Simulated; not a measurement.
# GaBPH (singlet): correlated methods under varied settings, part 2 of 2

Gaussian basis; the settings change from run to run. Earlier steps stand in the parts before.

### 8 CCSD on RHF/STO-3G

in.yaml reads:

```yaml
crystal:
  periodic: [false, false, false]
  atoms:
    - {symbol: Ga, position_ang: [0.000011, -0.274849, 2.291206]}
    - {symbol: B, position_ang: [-0.000037, -0.297198, 0.062683]}
    - {symbol: P, position_ang: [0.000017, -0.321389, -1.646823]}
    - {symbol: H, position_ang: [0.000009, 0.893437, -0.707065]}
basis:
  gaussian: {orbitals: STO-3G}
magnetization: {spin_polarized: false}
correlation: {method: ccsd, electrons: valence}
```

Started as:

```bash
> dft run in.yaml --threads 1 --pin off --events-out ev --progress --plain --max-ram 2393MiB
```

The program printed:

```text
Functional definition: HF
  name "HF"
  cite "Fock, Z. Phys. 61, 126 (1930) doi:10.1007/BF01340294"
  parent pbe
  exchange = exact_x
  correlation = 0
347 factors; integrals over basis functions are off by at most 2.1e-4 eV
mean field evaluation 1: about -61565.5599 eV, gradient 1.4e1 eV
mean field evaluation 2: about -61565.5782 eV, gradient 1.4e1 eV
mean field evaluation 4: about -61566.8335 eV, gradient 3.2e0 eV
mean field evaluation 8: about -61566.8766 eV, gradient 1.7e0 eV
mean field evaluation 16: about -61567.2555 eV, gradient 6.9e0 eV
mean field evaluation 32: about -61566.9727 eV, gradient 1.5e0 eV
mean field evaluation 64: about -61566.8890 eV, gradient 1.7e-5 eV
mean field evaluation 96: about -61567.5744 eV, gradient 1.9e-1 eV
mean field evaluation 128: about -61567.5990 eV, gradient 6.3e-1 eV
mean field evaluation 160: about -61567.3014 eV, gradient 4.0e0 eV
mean field evaluation 192: about -61567.5497 eV, gradient 6.2e-1 eV
mean field evaluation 224: about -61567.6077 eV, gradient 7.2e-2 eV
mean field evaluation 256: about -61567.5810 eV, gradient 4.3e-1 eV
mean field evaluation 288: about -61558.0555 eV, gradient 3.1e-1 eV
mean field evaluation 320: about -61560.5828 eV, gradient 2.4e1 eV
mean field -61567.61026456 eV, -2262.5679451974 hartree, gradient 2.7e-6 eV, S^2 0.000000; 14 other end points of the search recorded, 0 dependent functions left out; unrestricted orbitals would lower it
mean field evaluation 352: about -61570.4163 eV, gradient 5.4e0 eV
determinant -61567.61026456 eV, -2262.5679451974 hartree, with singles and doubles -61567.98238466 eV, -2262.5816203588 hartree
determinant -61567.59692917 eV, -2262.5674551311 hartree, with singles and doubles -61567.84358694 eV, -2262.5765196367 hartree
determinant -61566.88901625 eV, -2262.5414398110 hartree, with singles and doubles -61571.28321999 eV, -2262.7029238200 hartree
mean field evaluation 384: about -61566.9908 eV, gradient 1.0e0 eV
mean field evaluation 416: about -61566.6614 eV, gradient 3.2e0 eV
mean field evaluation 448: about -61572.1447 eV, gradient 3.1e-2 eV
mean field evaluation 480: about -61567.1891 eV, gradient 2.0e0 eV
mean field evaluation 512: about -61572.1359 eV, gradient 7.4e-2 eV
mean field evaluation 544: about -61572.1460 eV, gradient 2.5e-2 eV
mean field evaluation 576: about -61572.1470 eV, gradient 4.4e-2 eV
mean field evaluation 608: about -61572.1322 eV, gradient 7.7e-2 eV
mean field evaluation 640: about -61571.5517 eV, gradient 2.8e0 eV
mean field evaluation 672: about -61572.1402 eV, gradient 1.7e-3 eV
unrestricted determinant -61572.14792306 eV, -2262.7347010717 hartree, S^2 1.4012
15 core orbitals not correlated: weight in the atoms' cores, before any rotation towards them, 1.000 or more for the frozen orbitals, at most 0.000 for the correlated occupied ones
reference -61566.88901625 eV, -2262.5414398110 hartree; 11, 11 occupied and 7, 7 virtual orbitals, 347 factors
second order -3.65804006 eV of doubles, -0.00000000 eV of singles
cycle   1  -4.40350284 eV  change   -9.3e-3 eV  update   3.2e-2
cycle   2  -4.40267061 eV  change    8.3e-4 eV  update   4.0e-2
cycle   3  -4.38269899 eV  change    2.0e-2 eV  update   4.0e-2
cycle   4  -4.39280412 eV  change   -1.0e-2 eV  update   2.0e-2
cycle   5  -4.43755215 eV  change   -4.5e-2 eV  update   1.7e-2
cycle   6  -4.44505026 eV  change   -7.5e-3 eV  update   1.1e-2
cycle   7  -4.44789362 eV  change   -2.8e-3 eV  update   8.8e-3
cycle   8  -4.44778674 eV  change    1.1e-4 eV  update   9.4e-3
cycle   9  -4.45387485 eV  change   -6.1e-3 eV  update   9.1e-3
cycle  10  -4.45671618 eV  change   -2.8e-3 eV  update   6.7e-3
cycle  11  -4.45738499 eV  change   -6.7e-4 eV  update   5.4e-3
cycle  12  -4.45775994 eV  change   -3.7e-4 eV  update   4.4e-3
cycle  13  -4.45750091 eV  change    2.6e-4 eV  update   4.4e-3
cycle  14  -4.45721962 eV  change    2.8e-4 eV  update   4.4e-3
cycle  15  -4.45553028 eV  change    1.7e-3 eV  update   4.1e-3
cycle  16  -4.45559635 eV  change   -6.6e-5 eV  update   3.5e-3
cycle  17  -4.45550974 eV  change    8.7e-5 eV  update   3.1e-3
cycle  18  -4.45605415 eV  change   -5.4e-4 eV  update   2.8e-3
cycle  19  -4.45696189 eV  change   -9.1e-4 eV  update   2.5e-3
cycle  20  -4.45630058 eV  change    6.6e-4 eV  update   2.6e-3
cycle  21  -4.45660263 eV  change   -3.0e-4 eV  update   2.4e-3
cycle  22  -4.45654046 eV  change    6.2e-5 eV  update   2.5e-3
cycle  23  -4.45652424 eV  change    1.6e-5 eV  update   2.5e-3
cycle  24  -4.45664957 eV  change   -1.3e-4 eV  update   2.5e-3
cycle  25  -4.45688687 eV  change   -2.4e-4 eV  update   2.4e-3
cycle  26  -4.45692733 eV  change   -4.0e-5 eV  update   2.4e-3
cycle  27  -4.45703524 eV  change   -1.1e-4 eV  update   2.4e-3
cycle  28  -4.45726686 eV  change   -2.3e-4 eV  update   2.5e-3
cycle  29  -4.45836655 eV  change   -1.1e-3 eV  update   2.3e-3
cycle  30  -4.45862069 eV  change   -2.5e-4 eV  update   2.4e-3
cycle  31  -4.45831964 eV  change    3.0e-4 eV  update   2.6e-3
cycle  32  -4.45822245 eV  change    9.7e-5 eV  update   2.4e-3
cycle  33  -4.45810042 eV  change    1.2e-4 eV  update   2.3e-3
cycle  34  -4.45801309 eV  change    8.7e-5 eV  update   2.3e-3
cycle  35  -4.45802424 eV  change   -1.1e-5 eV  update   2.2e-3
cycle  36  -4.45813669 eV  change   -1.1e-4 eV  update   2.2e-3
cycle  37  -4.45802624 eV  change    1.1e-4 eV  update   2.2e-3
cycle  38  -4.45814946 eV  change   -1.2e-4 eV  update   2.3e-3
cycle  39  -4.45823363 eV  change   -8.4e-5 eV  update   2.3e-3
cycle  40  -4.45821778 eV  change    1.6e-5 eV  update   2.3e-3
cycle  41  -4.45818206 eV  change    3.6e-5 eV  update   2.3e-3
cycle  42  -4.45816679 eV  change    1.5e-5 eV  update   2.3e-3
cycle  43  -4.45886459 eV  change   -7.0e-4 eV  update   2.3e-3
cycle  44  -4.45961799 eV  change   -7.5e-4 eV  update   2.2e-3
cycle  45  -4.45960232 eV  change    1.6e-5 eV  update   2.1e-3
cycle  46  -4.45932253 eV  change    2.8e-4 eV  update   2.1e-3
cycle  47  -4.45932474 eV  change   -2.2e-6 eV  update   2.0e-3
cycle  48  -4.45929835 eV  change    2.6e-5 eV  update   2.0e-3
cycle  49  -4.45916916 eV  change    1.3e-4 eV  update   2.0e-3
cycle  50  -4.45908612 eV  change    8.3e-5 eV  update   1.9e-3
cycle  51  -4.45873494 eV  change    3.5e-4 eV  update   1.9e-3
cycle  52  -4.45870801 eV  change    2.7e-5 eV  update   1.8e-3
cycle  53  -4.45874490 eV  change   -3.7e-5 eV  update   1.7e-3
cycle  54  -4.45870272 eV  change    4.2e-5 eV  update   1.8e-3
cycle  55  -4.45848603 eV  change    2.2e-4 eV  update   1.7e-3
cycle  56  -4.45863327 eV  change   -1.5e-4 eV  update   1.6e-3
cycle  57  -4.45843778 eV  change    2.0e-4 eV  update   1.7e-3
cycle  58  -4.45840465 eV  change    3.3e-5 eV  update   1.6e-3
cycle  59  -4.45848383 eV  change   -7.9e-5 eV  update   1.6e-3
cycle  60  -4.45838664 eV  change    9.7e-5 eV  update   1.6e-3
cycle  61  -4.45846689 eV  change   -8.0e-5 eV  update   1.5e-3
cycle  62  -4.45852758 eV  change   -6.1e-5 eV  update   1.5e-3
cycle  63  -4.45844617 eV  change    8.1e-5 eV  update   1.5e-3
cycle  64  -4.45832761 eV  change    1.2e-4 eV  update   1.5e-3
cycle  65  -4.45857750 eV  change   -2.5e-4 eV  update   1.3e-3
cycle  66  -4.45922416 eV  change   -6.5e-4 eV  update   1.2e-3
cycle  67  -4.45974928 eV  change   -5.3e-4 eV  update   1.1e-3
cycle  68  -4.45965796 eV  change    9.1e-5 eV  update   1.2e-3
cycle  69  -4.45969273 eV  change   -3.5e-5 eV  update   1.1e-3
cycle  70  -4.45964296 eV  change    5.0e-5 eV  update   1.1e-3
cycle  71  -4.45964258 eV  change    3.8e-7 eV  update   1.1e-3
cycle  72  -4.45951170 eV  change    1.3e-4 eV  update   1.1e-3
cycle  73  -4.45957956 eV  change   -6.8e-5 eV  update   1.1e-3
cycle  74  -4.45943881 eV  change    1.4e-4 eV  update   1.2e-3
cycle  75  -4.45959202 eV  change   -1.5e-4 eV  update   1.1e-3
cycle  76  -4.45950872 eV  change    8.3e-5 eV  update   1.2e-3
cycle  77  -4.45958496 eV  change   -7.6e-5 eV  update   1.2e-3
cycle  78  -4.46000685 eV  change   -4.2e-4 eV  update   1.0e-3
cycle  79  -4.46000128 eV  change    5.6e-6 eV  update   9.4e-4
cycle  80  -4.46009349 eV  change   -9.2e-5 eV  update   9.4e-4
cycle  81  -4.45999696 eV  change    9.7e-5 eV  update   9.4e-4
cycle  82  -4.46008642 eV  change   -8.9e-5 eV  update   9.7e-4
cycle  83  -4.46005858 eV  change    2.8e-5 eV  update   1.0e-3
cycle  84  -4.46062041 eV  change   -5.6e-4 eV  update   9.9e-4
cycle  85  -4.46098484 eV  change   -3.6e-4 eV  update   8.4e-4
cycle  86  -4.46110550 eV  change   -1.2e-4 eV  update   5.3e-4
cycle  87  -4.46113953 eV  change   -3.4e-5 eV  update   4.6e-4
cycle  88  -4.46115397 eV  change   -1.4e-5 eV  update   4.4e-4
cycle  89  -4.46112301 eV  change    3.1e-5 eV  update   5.0e-4
cycle  90  -4.46118936 eV  change   -6.6e-5 eV  update   4.7e-4
cycle  91  -4.46116969 eV  change    2.0e-5 eV  update   3.6e-4
cycle  92  -4.46118408 eV  change   -1.4e-5 eV  update   3.7e-4
cycle  93  -4.46121210 eV  change   -2.8e-5 eV  update   4.0e-4
cycle  94  -4.46125693 eV  change   -4.5e-5 eV  update   3.9e-4
cycle  95  -4.46126296 eV  change   -6.0e-6 eV  update   3.8e-4
cycle  96  -4.46125998 eV  change    3.0e-6 eV  update   3.9e-4
cycle  97  -4.46127282 eV  change   -1.3e-5 eV  update   3.9e-4
cycle  98  -4.46127723 eV  change   -4.4e-6 eV  update   3.9e-4
cycle  99  -4.46127729 eV  change   -5.5e-8 eV  update   3.9e-4
cycle 100  -4.46123206 eV  change    4.5e-5 eV  update   3.9e-4
cycle 101  -4.46129562 eV  change   -6.4e-5 eV  update   4.0e-4
cycle 102  -4.46127387 eV  change    2.2e-5 eV  update   4.2e-4
cycle   1  -4.46138664 eV  update   3.1e-4
cycle   2  -4.46139762 eV  change   -1.1e-5 eV  update   3.6e-4
cycle   3  -4.46133445 eV  change    6.3e-5 eV  update   3.6e-4
cycle   4  -4.46140331 eV  change   -6.9e-5 eV  update   2.3e-4
cycle   5  -4.46157892 eV  change   -1.8e-4 eV  update   2.2e-4
cycle   6  -4.46157970 eV  change   -7.7e-7 eV  update   1.9e-4
cycle   7  -4.46167338 eV  change   -9.4e-5 eV  update   1.9e-4
cycle   8  -4.46167801 eV  change   -4.6e-6 eV  update   1.4e-4
cycle   9  -4.46164713 eV  change    3.1e-5 eV  update   1.3e-4
cycle  10  -4.46165184 eV  change   -4.7e-6 eV  update   1.1e-4
cycle  11  -4.46164797 eV  change    3.9e-6 eV  update   1.2e-4
cycle  12  -4.46164640 eV  change    1.6e-6 eV  update   1.2e-4
cycle  13  -4.46164379 eV  change    2.6e-6 eV  update   1.1e-4
cycle  14  -4.46165564 eV  change   -1.2e-5 eV  update   9.8e-5
cycle  15  -4.46166355 eV  change   -7.9e-6 eV  update   9.5e-5
cycle  16  -4.46164706 eV  change    1.6e-5 eV  update   8.3e-5
cycle  17  -4.46163958 eV  change    7.5e-6 eV  update   7.8e-5
cycle  18  -4.46164237 eV  change   -2.8e-6 eV  update   8.0e-5
cycle  19  -4.46163745 eV  change    4.9e-6 eV  update   7.9e-5
cycle  20  -4.46163991 eV  change   -2.5e-6 eV  update   7.8e-5
cycle  21  -4.46163968 eV  change    2.3e-7 eV  update   7.8e-5
cycle  22  -4.46163734 eV  change    2.3e-6 eV  update   7.9e-5
cycle  23  -4.46163102 eV  change    6.3e-6 eV  update   7.9e-5
cycle  24  -4.46162330 eV  change    7.7e-6 eV  update   7.3e-5
cycle  25  -4.46162331 eV  change   -1.1e-8 eV  update   7.7e-5
cycle  26  -4.46161972 eV  change    3.6e-6 eV  update   7.7e-5
cycle  27  -4.46161590 eV  change    3.8e-6 eV  update   7.6e-5
cycle  28  -4.46161783 eV  change   -1.9e-6 eV  update   7.6e-5
cycle  29  -4.46161287 eV  change    5.0e-6 eV  update   7.4e-5
cycle  30  -4.46160178 eV  change    1.1e-5 eV  update   7.1e-5
cycle  31  -4.46158123 eV  change    2.1e-5 eV  update   6.8e-5
cycle  32  -4.46156554 eV  change    1.6e-5 eV  update   5.9e-5
cycle  33  -4.46156374 eV  change    1.8e-6 eV  update   5.6e-5
cycle  34  -4.46156387 eV  change   -1.3e-7 eV  update   6.2e-5
cycle  35  -4.46156692 eV  change   -3.0e-6 eV  update   6.0e-5
cycle  36  -4.46155997 eV  change    6.9e-6 eV  update   5.0e-5
cycle  37  -4.46156231 eV  change   -2.3e-6 eV  update   4.9e-5
cycle  38  -4.46156796 eV  change   -5.7e-6 eV  update   4.8e-5
cycle  39  -4.46157793 eV  change   -1.0e-5 eV  update   4.7e-5
cycle  40  -4.46156925 eV  change    8.7e-6 eV  update   5.1e-5
cycle  41  -4.46153570 eV  change    3.4e-5 eV  update   5.0e-5
cycle  42  -4.46153477 eV  change    9.3e-7 eV  update   4.5e-5
cycle  43  -4.46154069 eV  change   -5.9e-6 eV  update   4.5e-5
cycle  44  -4.46154093 eV  change   -2.4e-7 eV  update   3.9e-5
cycle  45  -4.46154166 eV  change   -7.3e-7 eV  update   3.6e-5
cycle  46  -4.46154068 eV  change    9.9e-7 eV  update   3.8e-5
cycle  47  -4.46154061 eV  change    6.7e-8 eV  update   3.7e-5
cycle  48  -4.46154056 eV  change    5.2e-8 eV  update   3.3e-5
cycle  49  -4.46155082 eV  change   -1.0e-5 eV  update   3.1e-5
cycle  50  -4.46154829 eV  change    2.5e-6 eV  update   3.3e-5
cycle  51  -4.46153935 eV  change    8.9e-6 eV  update   3.3e-5
cycle  52  -4.46153873 eV  change    6.2e-7 eV  update   3.2e-5
cycle  53  -4.46154017 eV  change   -1.4e-6 eV  update   3.3e-5
cycle  54  -4.46154206 eV  change   -1.9e-6 eV  update   3.2e-5
cycle  55  -4.46154519 eV  change   -3.1e-6 eV  update   3.2e-5
cycle  56  -4.46154378 eV  change    1.4e-6 eV  update   3.3e-5
cycle  57  -4.46154329 eV  change    4.9e-7 eV  update   3.4e-5
cycle  58  -4.46154513 eV  change   -1.8e-6 eV  update   3.4e-5
cycle  59  -4.46154598 eV  change   -8.4e-7 eV  update   3.1e-5
cycle  60  -4.46154658 eV  change   -6.1e-7 eV  update   2.7e-5
WARN: the method's energy lies above the unrestricted determinant's, so it is not that of the lowest state
Total energy: -61571.35056283 eV, -2262.7053986238 hartree
```

It took 12 s on 1 thread of Arm Neoverse V1, shared host.

From the report: correlation -4.4615 eV; T1 0.031; largest double amplitude 0.13. The report marks this result as in doubt.

### 9 CCSD(T)/cc-pVDZ

in.yaml, as its differences from that of step 8:

```diff
@@ -8,4 +8,6 @@
 basis:
-  gaussian: {orbitals: STO-3G}
-magnetization: {spin_polarized: false}
-correlation: {method: ccsd, electrons: valence}
+  gaussian: {orbitals: cc-pVDZ}
+magnetization: {spin_polarized: true, initial_magnetization: 0}
+hamiltonian: {xc: {name: r2SCAN}}
+correlation: {method: ccsd_t, electrons: outside_noble_gas}
+scf: {omitted_lower_state_checks: [cluster_reference]}
```

The command is unchanged.

The program printed:

```text
Functional definition: r2SCAN
  name "r2SCAN"
  cite "Furness, Kaplan, Ning, Perdew & Sun, J. Phys. Chem. Lett. 11, 8208 (2020) doi:10.1021/acs.jpclett.0c02405"
  cite "Furness, Kaplan, Ning, Perdew & Sun, J. Phys. Chem. Lett. 11, 9248 (2020) doi:10.1021/acs.jpclett.0c03077"
  parent r2scan
  parameter k0 = 0.174
  parameter k1 = 0.065
  parameter a1 = 4.9479
  exchange = r2scan_x(k0 = k0, k1 = k1, a1 = a1)
  correlation = r2scan_c
these checks for a lower state are left out or cut short: cluster_reference
692 factors; integrals over basis functions are off by at most 1.3e-3 eV
mean field evaluation 1: about -62351.2055 eV, gradient 2.2e1 eV
mean field evaluation 2: about -62351.2004 eV, gradient 2.2e1 eV
mean field evaluation 4: about -62353.6706 eV, gradient 1.1e1 eV
mean field evaluation 8: about -62354.6437 eV, gradient 1.9e-1 eV
mean field evaluation 16: about -62354.6440 eV, gradient 7.1e-6 eV
mean field evaluation 32: about -62354.6156 eV, gradient 5.6e-1 eV
mean field -62354.64397381 eV, -2291.4909005417 hartree, gradient 7.1e-6 eV, S^2 0.000000; 4 other end points of the search recorded, 0 dependent functions left out
20 core orbitals not correlated: weight in the atoms' cores, before any rotation towards them, 0.999 or more for the frozen orbitals, at most 0.000 for the correlated occupied ones
reference -62290.25627568 eV, -2289.1246962791 hartree; 6, 6 occupied and 38, 38 virtual orbitals, 692 factors
second order -6.89569118 eV of doubles, -0.26193780 eV of singles
cycle   1  -7.41475226 eV  change   -2.6e-1 eV  update   9.9e-2
cycle   2  -7.71216267 eV  change   -3.0e-1 eV  update   3.7e-2
cycle   3  -7.81182822 eV  change   -1.0e-1 eV  update   1.7e-2
cycle   4  -7.81524096 eV  change   -3.4e-3 eV  update   5.2e-3
cycle   5  -7.81578035 eV  change   -5.4e-4 eV  update   1.9e-3
cycle   6  -7.81567574 eV  change    1.0e-4 eV  update   7.7e-4
cycle   7  -7.81553537 eV  change    1.4e-4 eV  update   3.7e-4
cycle   8  -7.81567373 eV  change   -1.4e-4 eV  update   1.9e-4
cycle   9  -7.81568224 eV  change   -8.5e-6 eV  update   9.0e-5
cycle  10  -7.81565560 eV  change    2.7e-5 eV  update   4.0e-5
cycle  11  -7.81566707 eV  change   -1.1e-5 eV  update   1.7e-5
cycle  12  -7.81566247 eV  change    4.6e-6 eV  update   5.9e-6
perturbative correction -0.39053899 eV, -0.0143520432 hartree
Total energy: -62298.46247714 eV, -2289.4262686205 hartree
Checks for a lower state left out: cluster_reference
```

It took 12 s on 1 thread of Arm Neoverse V1, shared host.

From the report: ⟨S²⟩ of the determinant 0.000 (pure singlet: 0.00); correlation -8.2062 eV; T1 0.020; largest double amplitude 0.08. The orbitals are Kohn-Sham ones, so correlation energy and T1 don't compare with those on Hartree-Fock orbitals.

### 10 CCSD(T) on RHF/def2-SVPD

in.yaml reads:

```yaml
crystal:
  periodic: [false, false, false]
  atoms:
    - {symbol: Ga, position_ang: [0.000011, -0.274849, 2.291206]}
    - {symbol: B, position_ang: [-0.000037, -0.297198, 0.062683]}
    - {symbol: P, position_ang: [0.000017, -0.321389, -1.646823]}
    - {symbol: H, position_ang: [0.000009, 0.893437, -0.707065]}
basis:
  gaussian: {orbitals: def2-SVPD, point_charges: [{charge: -0.50, position_ang: [2.883, -0.970, 0.996]}]}
magnetization: {spin_polarized: false}
correlation: {method: ccsd_t, electrons: outside_noble_gas}
scf: {lower_state_search: full}
```

Same command.

The program printed:

```text
Functional definition: HF
  name "HF"
  cite "Fock, Z. Phys. 61, 126 (1930) doi:10.1007/BF01340294"
  parent pbe
  exchange = exact_x
  correlation = 0
857 factors; integrals over basis functions are off by at most 8.4e-4 eV
mean field evaluation 1: about -62280.5919 eV, gradient 1.4e1 eV
mean field evaluation 2: about -62280.6235 eV, gradient 1.4e1 eV
mean field evaluation 4: about -62281.8200 eV, gradient 2.2e0 eV
mean field evaluation 8: about -62281.8502 eV, gradient 2.3e-1 eV
mean field evaluation 16: about -62281.6529 eV, gradient 5.3e0 eV
mean field evaluation 32: about -62274.3111 eV, gradient 1.1e1 eV
mean field evaluation 64: about -62275.7512 eV, gradient 3.1e0 eV
mean field -62281.85093618 eV, -2288.8158057496 hartree, gradient 2.9e-6 eV, S^2 0.000000; 2 other end points of the search recorded, 0 dependent functions left out; unrestricted orbitals would lower it
mean field evaluation 96: about -62281.8428 eV, gradient 1.8e-1 eV
20 core orbitals not correlated: weight in the atoms' cores, before any rotation towards them, 0.999 or more for the frozen orbitals, at most 0.000 for the correlated occupied ones
reference -62281.85093618 eV, -2288.8158057496 hartree; 6, 6 occupied and 64, 64 virtual orbitals, 857 factors
second order -6.72813998 eV of doubles, -0.00000000 eV of singles
cycle   1  -7.27839096 eV  change   -5.5e-1 eV  update   1.0e-1
cycle   2  -7.61499803 eV  change   -3.4e-1 eV  update   3.7e-2
cycle   3  -7.68780089 eV  change   -7.3e-2 eV  update   1.9e-2
cycle   4  -7.68592005 eV  change    1.9e-3 eV  update   6.0e-3
cycle   5  -7.68587336 eV  change    4.7e-5 eV  update   2.5e-3
cycle   6  -7.68548582 eV  change    3.9e-4 eV  update   1.1e-3
cycle   7  -7.68546142 eV  change    2.4e-5 eV  update   4.5e-4
cycle   8  -7.68557533 eV  change   -1.1e-4 eV  update   2.0e-4
cycle   9  -7.68556569 eV  change    9.6e-6 eV  update   1.0e-4
cycle  10  -7.68553970 eV  change    2.6e-5 eV  update   5.6e-5
cycle  11  -7.68554783 eV  change   -8.1e-6 eV  update   2.5e-5
cycle  12  -7.68554851 eV  change   -6.8e-7 eV  update   9.8e-6
perturbative correction -0.40097254 eV, -0.0147354692 hartree
Total energy: -62289.93745723 eV, -2289.1129799171 hartree
```

It took 4.8 s on 1 thread of Arm Neoverse V1, shared host.

From the report: correlation -8.0865 eV; T1 0.022; largest double amplitude 0.07.

### 11 All runs side by side

 † marks a result that the program doubts.

```csv
level,correlated,functions,energy (eV),time
CCSD(T)/6-31G* (on B3LYP orbitals),outside noble gas,71,-62290.5617,6.5 s
CCSD(T) on RHF/cc-pVDZ,valence,64,-62299.3081,2.7 s
MP2 on RHF/cc-pVDZ,all,64,-62298.3908,0.75 s
BCCD(T) on UHF/6-31G,outside noble gas,53,-62285.8775,6 s
MP2 on UHF/6-31G,outside noble gas,53,-62284.9499,3.1 s
CCSD(T) on RHF/cc-pVDZ,all,64,-62299.7603,11 s
CCSD on RHF/STO-3G †,valence,33,-61571.3506,12 s
CCSD(T)/cc-pVDZ (on r2SCAN orbitals),outside noble gas,64,-62298.4625,12 s
CCSD(T) on RHF/def2-SVPD (beside a point charge),outside noble gas,90,-62289.9375,4.8 s
```

### 12 Summary of results

This closing draws on all 2 parts.

```
quantity                       value
    runs                           9
quickest  MP2 on RHF/cc-pVDZ, 0.75 s
 slowest  CCSD on RHF/STO-3G †, 12 s
```

What this shows: Total energies in different bases, with other cores or another treatment of relativity can't be set against each other. «valence» and «outside noble gas» are the program's key words; the logs give how many orbitals each freezes, and for Ga to Kr the 3d shell needn't follow the word's plain sense. CCSD on RHF/STO-3G † took 16 times as long as MP2 on RHF/cc-pVDZ; the jobs differ in more than the method.
